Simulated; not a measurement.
# MoGe+ (quartet): PBE, BLYP, r2SCAN, B97M-V, PBE0, B3LYP, wB97M-V, B2PLYP over vertical gaps between states, def2-QZVPP

How well do these functionals follow the top wave-function level for MoGe+ (quartet) over vertical gaps between states?

Program: an electronic-structure code, Gaussian basis. Level of theory: def2-QZVPP, all electrons in the functionals, frozen cores in the correlation of double hybrids and RPA. These are calculated values, not measurements.

Plan: PBE, BLYP, r2SCAN, B97M-V, PBE0, B3LYP, wB97M-V, B2PLYP, at charge 1, quartet; charge 1, doublet; charge 1, sextet.

6 further runs of the same task are left out: 6 set aside as unsound or not needed.

### Step 1. The system

The geometry is a PBE0/def2-TZVP stationary point (not a proven minimum). No spin-orbit coupling is included. Elements past krypton take def2 core potentials. The filled d shell of Ge may be among the frozen orbitals whatever the setting's name suggests.

2 atoms, charge 1, spin multiplicity 4.

Atoms are counted from 1 here; the program's logs count them from 0.

Bond lengths: Mo1–Ge2 2.439 Å.

No dispersion term is added; B97M-V, wB97M-V hold VV10 nonlocal correlation. B3LYP takes the VWN-RPA correlation.

The geometry shown and the zero of energy belong to the point charge 1, quartet. The yardstick, RCCSD(T), and other wave-function levels (R restricted, U unrestricted, valence and pair active spaces) come from earlier runs.

### Step 2. PBE, charge 1, quartet

in.yaml reads:

```yaml
crystal:
  periodic: [false, false, false]
  atoms:
    - {symbol: Mo, position_ang: [0.000000, 0.000000, 0.000000]}
    - {symbol: Ge, position_ang: [0.000000, 0.000000, 2.439000]}
basis:
  gaussian: {orbitals: "def2-QZVPP.json"}
total_charge: 1
magnetization: {spin_polarized: true, initial_magnetization: 3}
hamiltonian: {xc: {name: PBE}}
output: {orbitals: {seedname: orbitals}}
```

Run with:

```console
$ dft run in.yaml --threads 2 --pin off --events-out ev --progress --plain --max-ram 24576MiB --backend cuda --devices 0, --max-vram 18GiB
```

Standard output:

```text
Functional definition: PBE
  name "PBE"
  cite "Perdew, Burke & Ernzerhof, Phys. Rev. Lett. 77, 3865 (1996) doi:10.1103/PhysRevLett.77.3865"
  parent pbe
  parameter kappa = 0.804
  parameter beta = 0.06672455060314922
  exchange = pbe_x(kappa = kappa, mu = beta*pi^2/3)
  correlation = pbe_c(beta = beta)
885 factors; their error is unknown
mean field evaluation 1: about -58324.6413 eV, gradient 7.9e1 eV
mean field evaluation 2: about -58130.4977 eV, gradient 1.6e2 eV
mean field evaluation 4: about -58320.5063 eV, gradient 7.0e1 eV
mean field evaluation 8: about -58357.0640 eV, gradient 6.0e0 eV
mean field evaluation 16: about -58357.2937 eV, gradient 4.4e-3 eV
mean field evaluation 32: about -58348.9988 eV, gradient 3.0e1 eV
mean field evaluation 64: about -58357.2941 eV, gradient 2.7e-2 eV
mean field evaluation 96: about -58357.2937 eV, gradient 6.2e-3 eV
mean field evaluation 128: about -58356.6144 eV, gradient 1.2e0 eV
mean field evaluation 160: about -58356.2923 eV, gradient 8.4e-1 eV
mean field -58357.29372861 eV, -2144.5909885322 hartree, gradient 8.8e-6 eV, S^2 4.240049; 10 other end points of the search recorded, 0 dependent functions left out
reference -58357.29376512 eV, -2144.5909898737 hartree; 24, 21 occupied and 146, 149 virtual orbitals, 885 factors
Total energy: -58357.29376512 eV, -2144.5909898737 hartree
```

Wall time 14 s (1 × H100 (card shared with other runs) with 2 threads of AMD EPYC 7R13, shared host); peak host memory 0.81 GiB.

From the report: ⟨S²⟩ of the determinant 4.240 (pure quartet: 3.75).

### Step 3. PBE, charge 1, doublet

in.yaml: that of step 2 with these lines changed.

```diff
@@ -8,3 +8,3 @@
 total_charge: 1
-magnetization: {spin_polarized: true, initial_magnetization: 3}
+magnetization: {spin_polarized: true, initial_magnetization: 1}
 hamiltonian: {xc: {name: PBE}}
```

Launched as before.

Standard output (excerpt; [...] marks lines left out):

```text
Functional definition: PBE
  name "PBE"
  cite "Perdew, Burke & Ernzerhof, Phys. Rev. Lett. 77, 3865 (1996) doi:10.1103/PhysRevLett.77.3865"
  parent pbe
[...]
885 factors; their error is unknown
[...]
mean field -58356.77832437 eV, -2144.5720477755 hartree, gradient 2.7e-6 eV, S^2 2.055395; 35 other end points of the search recorded, 0 dependent functions left out
reference -58356.77836159 eV, -2144.5720491434 hartree; 23, 22 occupied and 147, 148 virtual orbitals, 885 factors
Total energy: -58356.77836159 eV, -2144.5720491434 hartree
```

Run time: 21 s. Hardware: 1 × H100 (card shared with other runs) with 2 threads of AMD EPYC 7R13, shared host; peak host memory 0.88 GiB.

From the report: ⟨S²⟩ of the determinant 2.055 (pure doublet: 0.75). The determinant of PBE (⟨S²⟩ 2.06) is far from a pure spin state, so its energy mixes those of several spin states; that is harmless only where they are near-degenerate.

From charge 1, quartet: +49.7 kJ/mol.

### Step 4. PBE, charge 1, sextet

in.yaml: that of step 3 with these lines changed.

```diff
@@ -8,3 +8,3 @@
 total_charge: 1
-magnetization: {spin_polarized: true, initial_magnetization: 1}
+magnetization: {spin_polarized: true, initial_magnetization: 5}
 hamiltonian: {xc: {name: PBE}}
```

The command is unchanged.

Standard output (excerpt; [...] marks lines left out):

```text
Functional definition: PBE
  name "PBE"
  cite "Perdew, Burke & Ernzerhof, Phys. Rev. Lett. 77, 3865 (1996) doi:10.1103/PhysRevLett.77.3865"
  parent pbe
[...]
885 factors; their error is unknown
[...]
mean field -58357.60446242 eV, -2144.6024077890 hartree, gradient 6.1e-6 eV, S^2 8.767477; 9 other end points of the search recorded, 0 dependent functions left out
reference -58357.60450546 eV, -2144.6024093704 hartree; 25, 20 occupied and 145, 150 virtual orbitals, 885 factors
Total energy: -58357.60450546 eV, -2144.6024093704 hartree
```

Wall time 7 s (1 × H100 (card shared with other runs) with 2 threads of AMD EPYC 7R13, shared host); peak host memory 0.82 GiB.

From the report: ⟨S²⟩ of the determinant 8.767 (pure sextet: 8.75).

From charge 1, quartet: -30.0 kJ/mol.

### Step 5. BLYP, charge 1, quartet

in.yaml: that of step 4 with these lines changed.

```diff
@@ -8,4 +8,3 @@
 total_charge: 1
-magnetization: {spin_polarized: true, initial_magnetization: 5}
-hamiltonian: {xc: {name: PBE}}
-output: {orbitals: {seedname: orbitals}}
+magnetization: {spin_polarized: true, initial_magnetization: 3}
+hamiltonian: {xc: {name: BLYP}}
```

The command is unchanged.

Standard output (excerpt; [...] marks lines left out):

```text
Functional definition: BLYP
  name "BLYP"
  cite "Becke, Phys. Rev. A 38, 3098 (1988) doi:10.1103/PhysRevA.38.3098"
  cite "Lee, Yang & Parr, Phys. Rev. B 37, 785 (1988) doi:10.1103/PhysRevB.37.785"
[...]
885 factors; their error is unknown
[...]
mean field -58366.44927146 eV, -2144.9274485261 hartree, gradient 3.9e-6 eV, S^2 4.141363; 12 other end points of the search recorded, 0 dependent functions left out
reference -58366.44952749 eV, -2144.9274579348 hartree; 24, 21 occupied and 146, 149 virtual orbitals, 885 factors
Total energy: -58366.44952749 eV, -2144.9274579348 hartree
```

Wall time 27 s (1 × H100 (card shared with other runs) with 2 threads of AMD EPYC 7R13, shared host); peak host memory 0.83 GiB.

From the report: ⟨S²⟩ of the determinant 4.141 (pure quartet: 3.75).

### Step 6. BLYP, charge 1, doublet

in.yaml: that of step 5 with these lines changed.

```diff
@@ -8,3 +8,3 @@
 total_charge: 1
-magnetization: {spin_polarized: true, initial_magnetization: 3}
+magnetization: {spin_polarized: true, initial_magnetization: 1}
 hamiltonian: {xc: {name: BLYP}}
```

Launched as before.

Standard output (excerpt; [...] marks lines left out):

```text
Functional definition: BLYP
  name "BLYP"
  cite "Becke, Phys. Rev. A 38, 3098 (1988) doi:10.1103/PhysRevA.38.3098"
  cite "Lee, Yang & Parr, Phys. Rev. B 37, 785 (1988) doi:10.1103/PhysRevB.37.785"
[...]
885 factors; their error is unknown
[...]
mean field -58366.07027838 eV, -2144.9135207872 hartree, gradient 1.9e-6 eV, S^2 2.020523; 32 other end points of the search recorded, 0 dependent functions left out
reference -58366.07053503 eV, -2144.9135302188 hartree; 23, 22 occupied and 147, 148 virtual orbitals, 885 factors
Total energy: -58366.07053503 eV, -2144.9135302188 hartree
```

Run time: 25 s. Hardware: 1 × H100 (card shared with other runs) with 2 threads of AMD EPYC 7R13, shared host; peak host memory 0.88 GiB.

From the report: ⟨S²⟩ of the determinant 2.021 (pure doublet: 0.75). The determinant of BLYP (⟨S²⟩ 2.02) is far from a pure spin state, so its energy mixes those of several spin states; that is harmless only where they are near-degenerate.

From charge 1, quartet: +36.6 kJ/mol.

### Step 7. BLYP, charge 1, sextet

in.yaml: that of step 6 with these lines changed.

```diff
@@ -8,3 +8,3 @@
 total_charge: 1
-magnetization: {spin_polarized: true, initial_magnetization: 1}
+magnetization: {spin_polarized: true, initial_magnetization: 5}
 hamiltonian: {xc: {name: BLYP}}
```

The command is unchanged.

Standard output (excerpt; [...] marks lines left out):

```text
Functional definition: BLYP
  name "BLYP"
  cite "Becke, Phys. Rev. A 38, 3098 (1988) doi:10.1103/PhysRevA.38.3098"
  cite "Lee, Yang & Parr, Phys. Rev. B 37, 785 (1988) doi:10.1103/PhysRevB.37.785"
[...]
885 factors; their error is unknown
[...]
mean field -58366.61960888 eV, -2144.9337083106 hartree, gradient 8.1e-6 eV, S^2 8.760878; 9 other end points of the search recorded, 0 dependent functions left out
reference -58366.61987356 eV, -2144.9337180373 hartree; 25, 20 occupied and 145, 150 virtual orbitals, 885 factors
Total energy: -58366.61987356 eV, -2144.9337180373 hartree
```

Run time: 8.5 s. Hardware: 1 × H100 (card shared with other runs) with 2 threads of AMD EPYC 7R13, shared host; peak host memory 0.83 GiB.

From the report: ⟨S²⟩ of the determinant 8.761 (pure sextet: 8.75).

From charge 1, quartet: -16.4 kJ/mol.

### Step 8. r2SCAN, charge 1, quartet

in.yaml: that of step 7 with these lines changed.

```diff
@@ -8,3 +8,3 @@
 total_charge: 1
-magnetization: {spin_polarized: true, initial_magnetization: 5}
-hamiltonian: {xc: {name: BLYP}}
+magnetization: {spin_polarized: true, initial_magnetization: 3}
+hamiltonian: {xc: {name: r2SCAN}}
```

The command is unchanged.

Standard output (excerpt; [...] marks lines left out):

```text
Functional definition: r2SCAN
  name "r2SCAN"
  cite "Furness, Kaplan, Ning, Perdew & Sun, J. Phys. Chem. Lett. 11, 8208 (2020) doi:10.1021/acs.jpclett.0c02405"
  cite "Furness, Kaplan, Ning, Perdew & Sun, J. Phys. Chem. Lett. 11, 9248 (2020) doi:10.1021/acs.jpclett.0c03077"
  parent r2scan
[...]
885 factors; their error is unknown
[...]
mean field -58365.66011557 eV, -2144.8984475819 hartree, gradient 6.6e-6 eV, S^2 4.671856; 26 other end points of the search recorded, 0 dependent functions left out
reference -58365.66013255 eV, -2144.8984482060 hartree; 24, 21 occupied and 146, 149 virtual orbitals, 885 factors
Total energy: -58365.66013255 eV, -2144.8984482060 hartree
```

Wall time 22 s (1 × H100 (card shared with other runs) with 2 threads of AMD EPYC 7R13, shared host); peak host memory 0.89 GiB.

From the report: ⟨S²⟩ of the determinant 4.672 (pure quartet: 3.75). The determinant of r2SCAN (⟨S²⟩ 4.67) is far from a pure spin state, so its energy mixes those of several spin states; that is harmless only where they are near-degenerate.

### Step 9. r2SCAN, charge 1, doublet

in.yaml: that of step 8 with these lines changed.

```diff
@@ -8,3 +8,3 @@
 total_charge: 1
-magnetization: {spin_polarized: true, initial_magnetization: 3}
+magnetization: {spin_polarized: true, initial_magnetization: 1}
 hamiltonian: {xc: {name: r2SCAN}}
```

Same command.

Standard output (excerpt; [...] marks lines left out):

```text
Functional definition: r2SCAN
  name "r2SCAN"
  cite "Furness, Kaplan, Ning, Perdew & Sun, J. Phys. Chem. Lett. 11, 8208 (2020) doi:10.1021/acs.jpclett.0c02405"
  cite "Furness, Kaplan, Ning, Perdew & Sun, J. Phys. Chem. Lett. 11, 9248 (2020) doi:10.1021/acs.jpclett.0c03077"
  parent r2scan
[...]
885 factors; their error is unknown
[...]
mean field -58365.03802163 eV, -2144.8755860513 hartree, gradient 3.0e-6 eV, S^2 2.300413; 36 other end points of the search recorded, 0 dependent functions left out
reference -58365.03803982 eV, -2144.8755867196 hartree; 23, 22 occupied and 147, 148 virtual orbitals, 885 factors
Total energy: -58365.03803982 eV, -2144.8755867196 hartree
```

Wall time 30 s (1 × H100 (card shared with other runs) with 2 threads of AMD EPYC 7R13, shared host); peak host memory 0.9 GiB.

From the report: ⟨S²⟩ of the determinant 2.300 (pure doublet: 0.75). The determinant of r2SCAN (⟨S²⟩ 2.30) is far from a pure spin state, so its energy mixes those of several spin states; that is harmless only where they are near-degenerate.

From charge 1, quartet: +60.0 kJ/mol.

### Step 10. r2SCAN, charge 1, sextet

in.yaml: that of step 9 with these lines changed.

```diff
@@ -8,3 +8,3 @@
 total_charge: 1
-magnetization: {spin_polarized: true, initial_magnetization: 1}
+magnetization: {spin_polarized: true, initial_magnetization: 5}
 hamiltonian: {xc: {name: r2SCAN}}
```

Launched as before.

Standard output (excerpt; [...] marks lines left out):

```text
Functional definition: r2SCAN
  name "r2SCAN"
  cite "Furness, Kaplan, Ning, Perdew & Sun, J. Phys. Chem. Lett. 11, 8208 (2020) doi:10.1021/acs.jpclett.0c02405"
  cite "Furness, Kaplan, Ning, Perdew & Sun, J. Phys. Chem. Lett. 11, 9248 (2020) doi:10.1021/acs.jpclett.0c03077"
  parent r2scan
[...]
885 factors; their error is unknown
[...]
mean field -58366.10972581 eV, -2144.9149704533 hartree, gradient 8.8e-6 eV, S^2 8.836754; 17 other end points of the search recorded, 0 dependent functions left out
reference -58366.10974505 eV, -2144.9149711604 hartree; 25, 20 occupied and 145, 150 virtual orbitals, 885 factors
Total energy: -58366.10974505 eV, -2144.9149711604 hartree
```

Wall time 15 s (1 × H100 (card shared with other runs) with 2 threads of AMD EPYC 7R13, shared host); peak host memory 0.88 GiB.

From the report: ⟨S²⟩ of the determinant 8.837 (pure sextet: 8.75).

From charge 1, quartet: -43.4 kJ/mol.

### Step 11. B97M-V, charge 1, quartet

in.yaml: that of step 10 with these lines changed.

```diff
@@ -8,3 +8,3 @@
 total_charge: 1
-magnetization: {spin_polarized: true, initial_magnetization: 5}
-hamiltonian: {xc: {name: r2SCAN}}
+magnetization: {spin_polarized: true, initial_magnetization: 3}
+hamiltonian: {xc: {name: B97M-V}}
```

Same command.

Standard output (excerpt; [...] marks lines left out):

```text
Functional definition: B97M-V
  name "B97M-V"
  cite "Mardirossian & Head-Gordon, J. Chem. Phys. 142, 074111 (2015) doi:10.1063/1.4907719"
  cite "Becke, J. Chem. Phys. 107, 8554 (1997) doi:10.1063/1.475007"
  cite "Vydrov & Van Voorhis, J. Chem. Phys. 133, 244103 (2010) doi:10.1063/1.3521275"
  # Of w^i u^j: cxij and so on, Table III.
[...]
  gx(w, u) = cx00 + cx01*u + cx02*u^2 + (cx10 + cx11*u)*w
  gss(w, u) = css00 + css02*u^2 + css10*w + (css32*w^3 + css42*w^4)*u^2
  gos(w, u) = cos00 + cos01*u + cos03*u^3 + cos10*w + cos32*w^3*u^2
[...]
      + integral(e_c_pw_mod_opposite_spin*gos(b97_w_opposite, b97_u_opposite)) + vv10(b, c)
885 factors; their error is unknown
[...]
mean field -58354.44867018 eV, -2144.4864345632 hartree, gradient 5.9e-6 eV, S^2 4.680675; 25 other end points of the search recorded, 0 dependent functions left out
reference -58354.44872238 eV, -2144.4864364816 hartree; 24, 21 occupied and 146, 149 virtual orbitals, 885 factors
Total energy: -58354.44872238 eV, -2144.4864364816 hartree
```

It took 22 s on 1 × H100 (card shared with other runs) with 2 threads of AMD EPYC 7R13, shared host; peak host memory 0.98 GiB.

From the report: ⟨S²⟩ of the determinant 4.681 (pure quartet: 3.75). The determinant of B97M-V (⟨S²⟩ 4.68) is far from a pure spin state, so its energy mixes those of several spin states; that is harmless only where they are near-degenerate.

### Step 12. B97M-V, charge 1, doublet

in.yaml: that of step 11 with these lines changed.

```diff
@@ -8,3 +8,3 @@
 total_charge: 1
-magnetization: {spin_polarized: true, initial_magnetization: 3}
+magnetization: {spin_polarized: true, initial_magnetization: 1}
 hamiltonian: {xc: {name: B97M-V}}
```

The command is unchanged.

Standard output (excerpt; [...] marks lines left out):

```text
Functional definition: B97M-V
  name "B97M-V"
  cite "Mardirossian & Head-Gordon, J. Chem. Phys. 142, 074111 (2015) doi:10.1063/1.4907719"
  cite "Becke, J. Chem. Phys. 107, 8554 (1997) doi:10.1063/1.475007"
  cite "Vydrov & Van Voorhis, J. Chem. Phys. 133, 244103 (2010) doi:10.1063/1.3521275"
  # Of w^i u^j: cxij and so on, Table III.
[...]
  gx(w, u) = cx00 + cx01*u + cx02*u^2 + (cx10 + cx11*u)*w
  gss(w, u) = css00 + css02*u^2 + css10*w + (css32*w^3 + css42*w^4)*u^2
  gos(w, u) = cos00 + cos01*u + cos03*u^3 + cos10*w + cos32*w^3*u^2
[...]
      + integral(e_c_pw_mod_opposite_spin*gos(b97_w_opposite, b97_u_opposite)) + vv10(b, c)
885 factors; their error is unknown
[...]
mean field -58353.65291444 eV, -2144.4571910790 hartree, gradient 9.2e-6 eV, S^2 2.475018; 25 other end points of the search recorded, 0 dependent functions left out
reference -58353.65296714 eV, -2144.4571930157 hartree; 23, 22 occupied and 147, 148 virtual orbitals, 885 factors
Total energy: -58353.65296714 eV, -2144.4571930157 hartree
```

Run time: 92 s. Hardware: 1 × H100 (card shared with other runs) with 2 threads of AMD EPYC 7R13, shared host; peak host memory 0.98 GiB.

From the report: ⟨S²⟩ of the determinant 2.475 (pure doublet: 0.75). The determinant of B97M-V (⟨S²⟩ 2.48) is far from a pure spin state, so its energy mixes those of several spin states; that is harmless only where they are near-degenerate.

From charge 1, quartet: +76.8 kJ/mol.

### Step 13. B97M-V, charge 1, sextet

in.yaml: that of step 12 with these lines changed.

```diff
@@ -8,3 +8,3 @@
 total_charge: 1
-magnetization: {spin_polarized: true, initial_magnetization: 1}
+magnetization: {spin_polarized: true, initial_magnetization: 5}
 hamiltonian: {xc: {name: B97M-V}}
```

Same command.

Standard output (excerpt; [...] marks lines left out):

```text
Functional definition: B97M-V
  name "B97M-V"
  cite "Mardirossian & Head-Gordon, J. Chem. Phys. 142, 074111 (2015) doi:10.1063/1.4907719"
  cite "Becke, J. Chem. Phys. 107, 8554 (1997) doi:10.1063/1.475007"
  cite "Vydrov & Van Voorhis, J. Chem. Phys. 133, 244103 (2010) doi:10.1063/1.3521275"
  # Of w^i u^j: cxij and so on, Table III.
[...]
  gx(w, u) = cx00 + cx01*u + cx02*u^2 + (cx10 + cx11*u)*w
  gss(w, u) = css00 + css02*u^2 + css10*w + (css32*w^3 + css42*w^4)*u^2
  gos(w, u) = cos00 + cos01*u + cos03*u^3 + cos10*w + cos32*w^3*u^2
[...]
      + integral(e_c_pw_mod_opposite_spin*gos(b97_w_opposite, b97_u_opposite)) + vv10(b, c)
885 factors; their error is unknown
[...]
mean field -58354.82624273 eV, -2144.5003100983 hartree, gradient 9.0e-6 eV, S^2 8.791256; 9 other end points of the search recorded, 0 dependent functions left out
reference -58354.82630103 eV, -2144.5003122411 hartree; 25, 20 occupied and 145, 150 virtual orbitals, 885 factors
Total energy: -58354.82630103 eV, -2144.5003122411 hartree
```

Run time: 11 s. Hardware: 1 × H100 (card shared with other runs) with 2 threads of AMD EPYC 7R13, shared host; peak host memory 0.96 GiB.

From the report: ⟨S²⟩ of the determinant 8.791 (pure sextet: 8.75).

From charge 1, quartet: -36.4 kJ/mol.

### Step 14. PBE0, charge 1, quartet

in.yaml: that of step 13 with these lines changed.

```diff
@@ -8,3 +8,4 @@
 total_charge: 1
-magnetization: {spin_polarized: true, initial_magnetization: 5}
-hamiltonian: {xc: {name: B97M-V}}
+magnetization: {spin_polarized: true, initial_magnetization: 3}
+hamiltonian: {xc: {name: PBE0}}
+output: {orbitals: {seedname: orbitals}}
```

Launched as before.

Standard output (excerpt; [...] marks lines left out):

```text
Functional definition: PBE0
  name "PBE0"
  cite "Adamo & Barone, J. Chem. Phys. 110, 6158 (1999) doi:10.1063/1.478522"
  cite "Perdew, Burke & Ernzerhof, Phys. Rev. Lett. 77, 3865 (1996) doi:10.1103/PhysRevLett.77.3865"
  parent pbe
[...]
994 factors; their error is unknown
[...]
mean field -58357.71449051 eV, -2144.6064512467 hartree, gradient 6.1e-6 eV, S^2 4.788198; 16 other end points of the search recorded, 0 dependent functions left out
reference -58357.71451898 eV, -2144.6064522929 hartree; 24, 21 occupied and 146, 149 virtual orbitals, 994 factors
Total energy: -58357.71451898 eV, -2144.6064522929 hartree
```

Wall time 33 s (1 × H100 (card shared with other runs) with 2 threads of AMD EPYC 7R13, shared host); peak host memory 0.86 GiB.

From the report: ⟨S²⟩ of the determinant 4.788 (pure quartet: 3.75). The determinant of PBE0 (⟨S²⟩ 4.79) is far from a pure spin state, so its energy mixes those of several spin states; that is harmless only where they are near-degenerate.

### Step 15. PBE0, charge 1, doublet

in.yaml: that of step 14 with these lines changed.

```diff
@@ -8,3 +8,3 @@
 total_charge: 1
-magnetization: {spin_polarized: true, initial_magnetization: 3}
+magnetization: {spin_polarized: true, initial_magnetization: 1}
 hamiltonian: {xc: {name: PBE0}}
```

Same command.

Standard output (excerpt; [...] marks lines left out):

```text
Functional definition: PBE0
  name "PBE0"
  cite "Adamo & Barone, J. Chem. Phys. 110, 6158 (1999) doi:10.1063/1.478522"
  cite "Perdew, Burke & Ernzerhof, Phys. Rev. Lett. 77, 3865 (1996) doi:10.1103/PhysRevLett.77.3865"
  parent pbe
[...]
994 factors; their error is unknown
[...]
mean field -58357.02245263 eV, -2144.5810193236 hartree, gradient 3.8e-6 eV, S^2 2.713756; 28 other end points of the search recorded, 0 dependent functions left out
reference -58357.02248166 eV, -2144.5810203903 hartree; 23, 22 occupied and 147, 148 virtual orbitals, 994 factors
Total energy: -58357.02248166 eV, -2144.5810203903 hartree
```

Wall time 85 s (1 × H100 (card shared with other runs) with 2 threads of AMD EPYC 7R13, shared host); peak host memory 0.88 GiB.

From the report: ⟨S²⟩ of the determinant 2.714 (pure doublet: 0.75). The determinant of PBE0 (⟨S²⟩ 2.71) is far from a pure spin state, so its energy mixes those of several spin states; that is harmless only where they are near-degenerate.

From charge 1, quartet: +66.8 kJ/mol.

[end of part 1 of 2]
